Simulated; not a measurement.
# NaSe− (quintet): the correlation ladder, aug-cc-pVDZ

Aim: climb from Hartree-Fock through coupled cluster for NaSe− (quintet) at one geometry and basis, and see what each rung misses.

The runs use an electronic-structure code, Gaussian basis; aug-cc-pVDZ, core rule «outside noble gas», up to 19 orbitals frozen.

The runs, in order: UHF; CCSD(T) on ROHF; CCSD(T) on UHF; BCCD(T) on ROHF; CISD; CCSDT(Q) on ROHF; CCSDT(Q) on UHF.

33 further runs of the same task are left out: 12 for a known fault of the program, 11 that didn't finish, 10 set aside as unsound or not needed.

## 1. The geometry

The geometry is a PBE0/def2-TZVPD stationary point (not a proven minimum) of the parent state, kept for this charge and spin. No spin-orbit coupling is included. The filled d shell of Se may be among the frozen orbitals whatever the setting's name suggests; the logs give the count.

2 atoms, charge -1, spin multiplicity 5.

Atoms are counted from 1 here; the program's logs count them from 0.

Bond lengths: Se1–Na2 2.781 Å.

In the tables R marks a restricted open-shell determinant and U an unrestricted one; energies count from the table's Hartree-Fock row.

## 2. UHF

Input file in.yaml:

```yaml
crystal:
  periodic: [false, false, false]
  atoms:
    - {symbol: Se, position_ang: [0.000000, 0.000000, 0.000000]}
    - {symbol: Na, position_ang: [0.000000, 0.000000, 2.781000]}
basis:
  gaussian: {orbitals: aug-cc-pVDZ}
total_charge: -1
magnetization: {spin_polarized: true, initial_magnetization: 4}
hamiltonian: {xc: hf}
output: {orbitals: {seedname: orbitals}}
```

Command:

```sh
$ dft run in.yaml --threads 1 --pin off --events-out ev --progress --plain --max-ram 2393MiB
```

What it wrote:

```text
Functional definition: HF
  name "HF"
  cite "Fock, Z. Phys. 61, 126 (1930) doi:10.1007/BF01340294"
  parent pbe
  exchange = exact_x
  correlation = 0
662 factors; integrals over basis functions are off by at most 6.3e-4 eV
mean field evaluation 1: about -69692.7413 eV, gradient 1.9e1 eV
mean field evaluation 2: about -69693.2668 eV, gradient 1.9e1 eV
mean field evaluation 4: about -69704.6505 eV, gradient 4.7e0 eV
mean field evaluation 8: about -69705.5622 eV, gradient 5.2e-1 eV
mean field evaluation 16: about -69705.6318 eV, gradient 3.5e-2 eV
mean field evaluation 32: about -69705.6322 eV, gradient 1.9e-5 eV
mean field evaluation 64: about -69705.6226 eV, gradient 4.1e-2 eV
mean field evaluation 96: about -69704.0948 eV, gradient 1.0e1 eV
mean field evaluation 128: about -69705.3536 eV, gradient 3.9e-1 eV
mean field evaluation 160: about -69705.5803 eV, gradient 1.5e-1 eV
mean field evaluation 192: about -69704.7997 eV, gradient 1.1e0 eV
mean field evaluation 224: about -69705.5890 eV, gradient 8.0e-4 eV
mean field evaluation 256: about -69694.1215 eV, gradient 2.0e1 eV
mean field evaluation 288: about -69698.9509 eV, gradient 1.4e0 eV
mean field evaluation 320: about -69705.6322 eV, gradient 1.8e-5 eV
mean field -69705.63224899 eV, -2561.6347369760 hartree, gradient 4.9e-6 eV, S^2 6.008465; 2 other end points of the search recorded, 0 dependent functions left out
reference -69705.63224899 eV, -2561.6347369760 hartree; 25, 21 occupied and 38, 42 virtual orbitals, 662 factors
Total energy: -69705.63224899 eV, -2561.6347369760 hartree
```

Wall time 11 s (1 thread of Arm Neoverse N1, shared host).

From the report: ⟨S²⟩ of the determinant 6.008 (pure quintet: 6.00).

## 3. CCSD(T) on ROHF

Changes to in.yaml since step 2:

```diff
@@ -8,4 +8,3 @@
 total_charge: -1
-magnetization: {spin_polarized: true, initial_magnetization: 4}
-hamiltonian: {xc: hf}
-output: {orbitals: {seedname: orbitals}}
+magnetization: {spin_polarized: false, initial_magnetization: 4}
+correlation: {method: ccsd_t, electrons: outside_noble_gas}
```

Launched as before.

What it wrote (excerpt; [...] marks lines left out):

```text
Functional definition: HF
  name "HF"
  cite "Fock, Z. Phys. 61, 126 (1930) doi:10.1007/BF01340294"
  parent pbe
[...]
662 factors; integrals over basis functions are off by at most 6.3e-4 eV
[...]
mean field -69705.52116284 eV, -2561.6306546350 hartree, gradient 1.2e-8 eV, S^2 6.000000; 31 other end points of the search recorded, 0 dependent functions left out
[...]
determinant -69705.52116284 eV, -2561.6306546350 hartree, with singles and doubles -69708.31709643 eV, -2561.7334032996 hartree
determinant -69705.47690058 eV, -2561.6290280270 hartree, with singles and doubles -69708.28748594 eV, -2561.7323151338 hartree
determinant -69705.14278580 eV, -2561.6167495353 hartree, with singles and doubles -69707.93669656 eV, -2561.7194238620 hartree
determinant -69705.12974650 eV, -2561.6162703499 hartree, with singles and doubles -69707.92777622 eV, -2561.7190960457 hartree
[...]
determinant -69705.14278580 eV, -2561.6167495353 hartree, with singles and doubles -69707.94219536 eV, -2561.7196259392 hartree
determinant -69705.12974650 eV, -2561.6162703499 hartree, with singles and doubles -69707.92903057 eV, -2561.7191421421 hartree
determinant -69705.10112452 eV, -2561.6152185117 hartree, with singles and doubles -69707.92439449 eV, -2561.7189717692 hartree
determinant -69705.05804243 eV, -2561.6136352742 hartree, with singles and doubles -69707.87007592 eV, -2561.7169755985 hartree
19 core orbitals not correlated: weight in the atoms' cores, before any rotation towards them, 1.000 or more for the frozen orbitals, at most 0.000 for the correlated occupied ones
reference -69705.52116284 eV, -2561.6306546350 hartree; 6, 2 occupied and 38, 42 virtual orbitals, 662 factors
second order -2.24891302 eV of doubles, -0.06880194 eV of singles
cycle   1  -2.79707092 eV  change   -1.0e-6 eV  update   3.4e-6
perturbative correction -0.05872865 eV, -0.0021582381 hartree
Total energy: -69708.37696240 eV, -2561.7356033334 hartree
```

Wall time 2.2 min (1 thread of Arm Neoverse N1, shared host).

From the report: correlation -2.8558 eV; T1 0.040; largest double amplitude 0.05.

## 4. CCSD(T) on UHF

Changes to in.yaml since step 3:

```diff
@@ -8,3 +8,3 @@
 total_charge: -1
-magnetization: {spin_polarized: false, initial_magnetization: 4}
+magnetization: {spin_polarized: true, initial_magnetization: 4}
 correlation: {method: ccsd_t, electrons: outside_noble_gas}
```

The command is unchanged.

What it wrote (excerpt; [...] marks lines left out):

```text
Functional definition: HF
  name "HF"
  cite "Fock, Z. Phys. 61, 126 (1930) doi:10.1007/BF01340294"
  parent pbe
[...]
662 factors; integrals over basis functions are off by at most 6.3e-4 eV
[...]
mean field -69705.63224899 eV, -2561.6347369760 hartree, gradient 6.6e-6 eV, S^2 6.008465; 37 other end points of the search recorded, 0 dependent functions left out
determinant -69705.63224899 eV, -2561.6347369760 hartree, with singles and doubles -69708.31470295 eV, -2561.7333153406 hartree
determinant -69705.58902716 eV, -2561.6331486028 hartree, with singles and doubles -69708.28899014 eV, -2561.7323704123 hartree
determinant -69705.25373629 eV, -2561.6208268907 hartree, with singles and doubles -69707.94161445 eV, -2561.7196045910 hartree
determinant -69705.23591625 eV, -2561.6201720162 hartree, with singles and doubles -69707.92680435 eV, -2561.7190603301 hartree
[...]
determinant -69705.25373629 eV, -2561.6208268907 hartree, with singles and doubles -69707.95289715 eV, -2561.7200192229 hartree
determinant -69705.23591625 eV, -2561.6201720162 hartree, with singles and doubles -69707.93955361 eV, -2561.7195288569 hartree
determinant -69705.20869401 eV, -2561.6191716174 hartree, with singles and doubles -69707.93498926 eV, -2561.7193611198 hartree
determinant -69705.16444397 eV, -2561.6175454586 hartree, with singles and doubles -69707.88059962 eV, -2561.7173623374 hartree
19 core orbitals not correlated: weight in the atoms' cores, before any rotation towards them, 1.000 or more for the frozen orbitals, at most 0.000 for the correlated occupied ones
reference -69705.63224899 eV, -2561.6347369760 hartree; 6, 2 occupied and 38, 42 virtual orbitals, 662 factors
second order -2.18949052 eV of doubles, -0.00000000 eV of singles
cycle   1  -2.69660696 eV  change   -1.6e-8 eV  update   2.9e-6
perturbative correction -0.05646248 eV, -0.0020749577 hartree
Total energy: -69708.38531843 eV, -2561.7359104118 hartree
```

It took 2.2 min on 1 thread of Arm Neoverse N1, shared host.

From the report: ⟨S²⟩ of the determinant 6.008 (pure quintet: 6.00); correlation -2.7531 eV; T1 0.039; largest double amplitude 0.05.

## 5. BCCD(T) on ROHF

Changes to in.yaml since step 4:

```diff
@@ -8,3 +8,3 @@
 total_charge: -1
-magnetization: {spin_polarized: true, initial_magnetization: 4}
-correlation: {method: ccsd_t, electrons: outside_noble_gas}
+magnetization: {spin_polarized: false, initial_magnetization: 4}
+correlation: {method: bccd_t, electrons: outside_noble_gas}
```

Launched as before.

What it wrote (excerpt; [...] marks lines left out):

```text
Functional definition: HF
  name "HF"
  cite "Fock, Z. Phys. 61, 126 (1930) doi:10.1007/BF01340294"
  parent pbe
[...]
662 factors; integrals over basis functions are off by at most 6.3e-4 eV
[...]
mean field -69705.52116284 eV, -2561.6306546350 hartree, gradient 1.2e-8 eV, S^2 6.000000; 31 other end points of the search recorded, 0 dependent functions left out
[...]
determinant -69705.52116284 eV, -2561.6306546350 hartree, with singles and doubles -69708.31709643 eV, -2561.7334032996 hartree
determinant -69705.47690058 eV, -2561.6290280270 hartree, with singles and doubles -69708.28748594 eV, -2561.7323151338 hartree
determinant -69705.14278580 eV, -2561.6167495353 hartree, with singles and doubles -69707.93669656 eV, -2561.7194238620 hartree
determinant -69705.12974650 eV, -2561.6162703499 hartree, with singles and doubles -69707.92777622 eV, -2561.7190960457 hartree
[...]
determinant -69705.12974650 eV, -2561.6162703499 hartree, with singles and doubles -69707.92903057 eV, -2561.7191421421 hartree
determinant -69705.10112452 eV, -2561.6152185117 hartree, with singles and doubles -69707.92439449 eV, -2561.7189717692 hartree
determinant -69705.05804243 eV, -2561.6136352742 hartree, with singles and doubles -69707.87007592 eV, -2561.7169755985 hartree
19 core orbitals not correlated: weight in the atoms' cores, before any rotation towards them, 1.000 or more for the frozen orbitals, at most 0.000 for the correlated occupied ones
reference -69705.52116284 eV, -2561.6306546350 hartree; 6, 2 occupied and 38, 42 virtual orbitals, 662 factors
second order -2.24891302 eV of doubles, -0.06880194 eV of singles
cycle   1  -2.79737266 eV  change   -3.0e-4 eV  update   6.4e-3
[...]
cycle  10  -2.79583921 eV  change   -8.5e-7 eV  update   7.5e-6
perturbative correction -0.06034576 eV, -0.0022176659 hartree
Total energy: -69708.37734782 eV, -2561.7356174970 hartree
```

Wall time 2.2 min (1 thread of Arm Neoverse N1, shared host).

From the report: correlation -2.8562 eV; largest double amplitude 0.05.

## 6. CISD

Changes to in.yaml since step 5:

```diff
@@ -9,2 +9,2 @@
 magnetization: {spin_polarized: false, initial_magnetization: 4}
-correlation: {method: bccd_t, electrons: outside_noble_gas}
+correlation: {active_space: {ras: {orbitals: [2, 4, 38], electrons: 8, max_holes: 2, max_particles: 2}, fixed_orbitals: true}}
```

Same command.

What it wrote (excerpt; [...] marks lines left out):

```text
Functional definition: HF
  name "HF"
  cite "Fock, Z. Phys. 61, 126 (1930) doi:10.1007/BF01340294"
  parent pbe
[...]
662 factors; integrals over basis functions are off by at most 6.3e-4 eV
[...]
mean field -69705.52116284 eV, -2561.6306546350 hartree, gradient 1.2e-8 eV, S^2 6.000000; 17 other end points of the search recorded, 0 dependent functions left out
reference -69705.52116284 eV, -2561.6306546350 hartree; 25, 21 occupied and 38, 42 virtual orbitals, 662 factors
state -69708.21789509 eV, -2561.7297577172 hartree
Total energy: -69708.21789509 eV, -2561.7297577172 hartree
```

Run time: 44 s. Hardware: 1 thread of Arm Neoverse N1, shared host.

From the report: 41,315 determinants.

## 7. CCSDT(Q) on ROHF

Changes to in.yaml since step 6:

```diff
@@ -9,2 +9,2 @@
 magnetization: {spin_polarized: false, initial_magnetization: 4}
-correlation: {active_space: {ras: {orbitals: [2, 4, 38], electrons: 8, max_holes: 2, max_particles: 2}, fixed_orbitals: true}}
+correlation: {method: ccsdt_q, electrons: outside_noble_gas}
```

The command is unchanged.

What it wrote (excerpt; [...] marks lines left out):

```text
Functional definition: HF
  name "HF"
  cite "Fock, Z. Phys. 61, 126 (1930) doi:10.1007/BF01340294"
  parent pbe
[...]
1084 factors; integrals over basis functions are off by at most 1.5e-7 eV
[...]
mean field -69705.52118952 eV, -2561.6306556156 hartree, gradient 1.1e-8 eV, S^2 6.000000; 39 other end points of the search recorded, 0 dependent functions left out
[...]
determinant -69705.52118952 eV, -2561.6306556156 hartree, with singles and doubles -69708.31712344 eV, -2561.7334042920 hartree
determinant -69705.47692724 eV, -2561.6290290067 hartree, with singles and doubles -69708.28751319 eV, -2561.7323161354 hartree
determinant -69705.14281035 eV, -2561.6167504374 hartree, with singles and doubles -69707.93672434 eV, -2561.7194248830 hartree
determinant -69705.12976975 eV, -2561.6162712044 hartree, with singles and doubles -69707.92780044 eV, -2561.7190969355 hartree
[...]
determinant -69705.12976975 eV, -2561.6162712044 hartree, with singles and doubles -69707.92905509 eV, -2561.7191430434 hartree
determinant -69705.10114858 eV, -2561.6152193957 hartree, with singles and doubles -69707.92441740 eV, -2561.7189726114 hartree
determinant -69705.05806694 eV, -2561.6136361746 hartree, with singles and doubles -69707.87010226 eV, -2561.7169765667 hartree
19 core orbitals not correlated: weight in the atoms' cores, before any rotation towards them, 1.000 or more for the frozen orbitals, at most 0.000 for the correlated occupied ones
reference -69705.52118952 eV, -2561.6306556156 hartree; 6, 2 occupied and 38, 42 virtual orbitals, 1084 factors
second order -2.24891445 eV of doubles, -0.06880206 eV of singles
cycle   1  -2.66756986 eV  change   -3.5e-1 eV  update   6.3e-2
[...]
cycle  28  -2.87040998 eV  change    1.3e-8 eV  update   7.6e-7
perturbative correction -0.00392957 eV, -0.0001444091 hartree
Total energy: -69708.39552907 eV, -2561.7362856457 hartree
```

Run time: 4.7 min. Hardware: 1 thread of Arm Neoverse N1, shared host; peak memory 0.41 GiB.

From the report: correlation -2.8743 eV; T1 0.042; largest double amplitude 0.06.

## 8. CCSDT(Q) on UHF

Changes to in.yaml since step 7:

```diff
@@ -8,3 +8,3 @@
 total_charge: -1
-magnetization: {spin_polarized: false, initial_magnetization: 4}
+magnetization: {spin_polarized: true, initial_magnetization: 4}
 correlation: {method: ccsdt_q, electrons: outside_noble_gas}
```

Launched as before.

What it wrote (excerpt; [...] marks lines left out):

```text
Functional definition: HF
  name "HF"
  cite "Fock, Z. Phys. 61, 126 (1930) doi:10.1007/BF01340294"
  parent pbe
[...]
1084 factors; integrals over basis functions are off by at most 1.5e-7 eV
[...]
mean field -69705.63227588 eV, -2561.6347379639 hartree, gradient 6.4e-6 eV, S^2 6.008465; 34 other end points of the search recorded, 0 dependent functions left out
determinant -69705.63227588 eV, -2561.6347379639 hartree, with singles and doubles -69708.31444205 eV, -2561.7333057526 hartree
determinant -69705.58905400 eV, -2561.6331495894 hartree, with singles and doubles -69708.28950454 eV, -2561.7323893163 hartree
determinant -69705.25376106 eV, -2561.6208278008 hartree, with singles and doubles -69707.93944427 eV, -2561.7195248386 hartree
determinant -69705.23593984 eV, -2561.6201728833 hartree, with singles and doubles -69707.92599311 eV, -2561.7190305174 hartree
[...]
determinant -69705.23593984 eV, -2561.6201728833 hartree, with singles and doubles -69707.93958175 eV, -2561.7195298908 hartree
determinant -69705.20871787 eV, -2561.6191724943 hartree, with singles and doubles -69707.93501376 eV, -2561.7193620203 hartree
determinant -69705.16446752 eV, -2561.6175463240 hartree, with singles and doubles -69707.88062398 eV, -2561.7173632326 hartree
19 core orbitals not correlated: weight in the atoms' cores, before any rotation towards them, 1.000 or more for the frozen orbitals, at most 0.000 for the correlated occupied ones
reference -69705.63227588 eV, -2561.6347379639 hartree; 6, 2 occupied and 38, 42 virtual orbitals, 1084 factors
second order -2.18949174 eV of doubles, -0.00000000 eV of singles
cycle   1  -2.54997448 eV  change   -3.6e-1 eV  update   6.5e-2
[...]
cycle  29  -2.76742344 eV  change   -1.6e-7 eV  update   9.1e-7
perturbative correction -0.00378877 eV, -0.0001392346 hartree
Total energy: -69708.40348808 eV, -2561.7365781340 hartree
```

Wall time 3.8 min (1 thread of Arm Neoverse N1, shared host); peak memory 0.36 GiB.

From the report: ⟨S²⟩ of the determinant 6.008 (pure quintet: 6.00); correlation -2.7712 eV; T1 0.041; largest double amplitude 0.06.

## 9. The ladder

The yardstick is UCCSDT(Q), where the cluster series has nearly closed. Rows without a time come out of other runs: HF, MP2 and CCSD of CCSD(T), CCSDT of CCSDT(Q).

Differences are taken before rounding.

```
   method  energy from the lowest ROHF (meV)  from UCCSDT(Q) (meV)     time
      ROHF                               0.0               +2882.3         
      UHF                            -111.1               +2771.2         
     RMP2                           -2317.7                +564.6         
     UMP2                           -2300.6                +581.7         
     CISD                           -2696.7                +185.6     44 s
    RCCSD                           -2797.1                 +85.3         
    UCCSD                           -2807.7                 +74.6         
 RCCSD(T)                           -2855.8                 +26.5  2.2 min
 UCCSD(T)                           -2864.2                 +18.2  2.2 min
  BCCD(T)                           -2856.2                 +26.1  2.2 min
   RCCSDT                           -2870.4                 +11.9         
   UCCSDT                           -2878.5                  +3.8         
RCCSDT(Q)                           -2874.4                  +8.0  4.7 min
UCCSDT(Q)                           -2882.3                     0  3.8 min
```

Among the levels timed on like hardware and quicker than the yardstick, those that no quicker one beats, quickest first: CISD (44 s, +185.6 meV); UCCSD(T) (2.2 min, +18.2 meV).

## 10. Outcome

| quantity | value |
| --- | --- |
| UCCSDT(Q) from the ROHF energy | -2.8823 eV |
| RMP2 from UCCSDT(Q) | +564.6 meV |
| UMP2 from UCCSDT(Q) | +581.7 meV |
| RCCSD from UCCSDT(Q) | +85.3 meV |
| RCCSD(T) from UCCSDT(Q) | +26.5 meV |
| UCCSD(T) from UCCSDT(Q) | +18.2 meV |
| RCCSDT(Q) from UCCSDT(Q) | +8.0 meV |
| levels within 1 kcal/mol (43 meV) | RCCSD(T), UCCSD(T), BCCD(T), RCCSDT, UCCSDT, RCCSDT(Q) |
| T1 diagnostic | 0.040 |

In words: RCCSD(T) lands +26.5 meV from the yardstick (0.9 % of the correlation energy). These misses are within one basis, not against nature; the frozen cores of restricted and unrestricted runs differ, which can shift their rows. The highest orbital lies above zero: the basis alone holds the extra electron.

With open shells the CI space here admits some triples and quadruples, so it is larger than plain CISD.

UCCSD(T) reaches 18.2 meV from the reference in 2.2 min, where UCCSDT(Q) took 3.8 min; the quickest level in the cost chart, CISD, takes 44 s and misses by 185.6 meV.
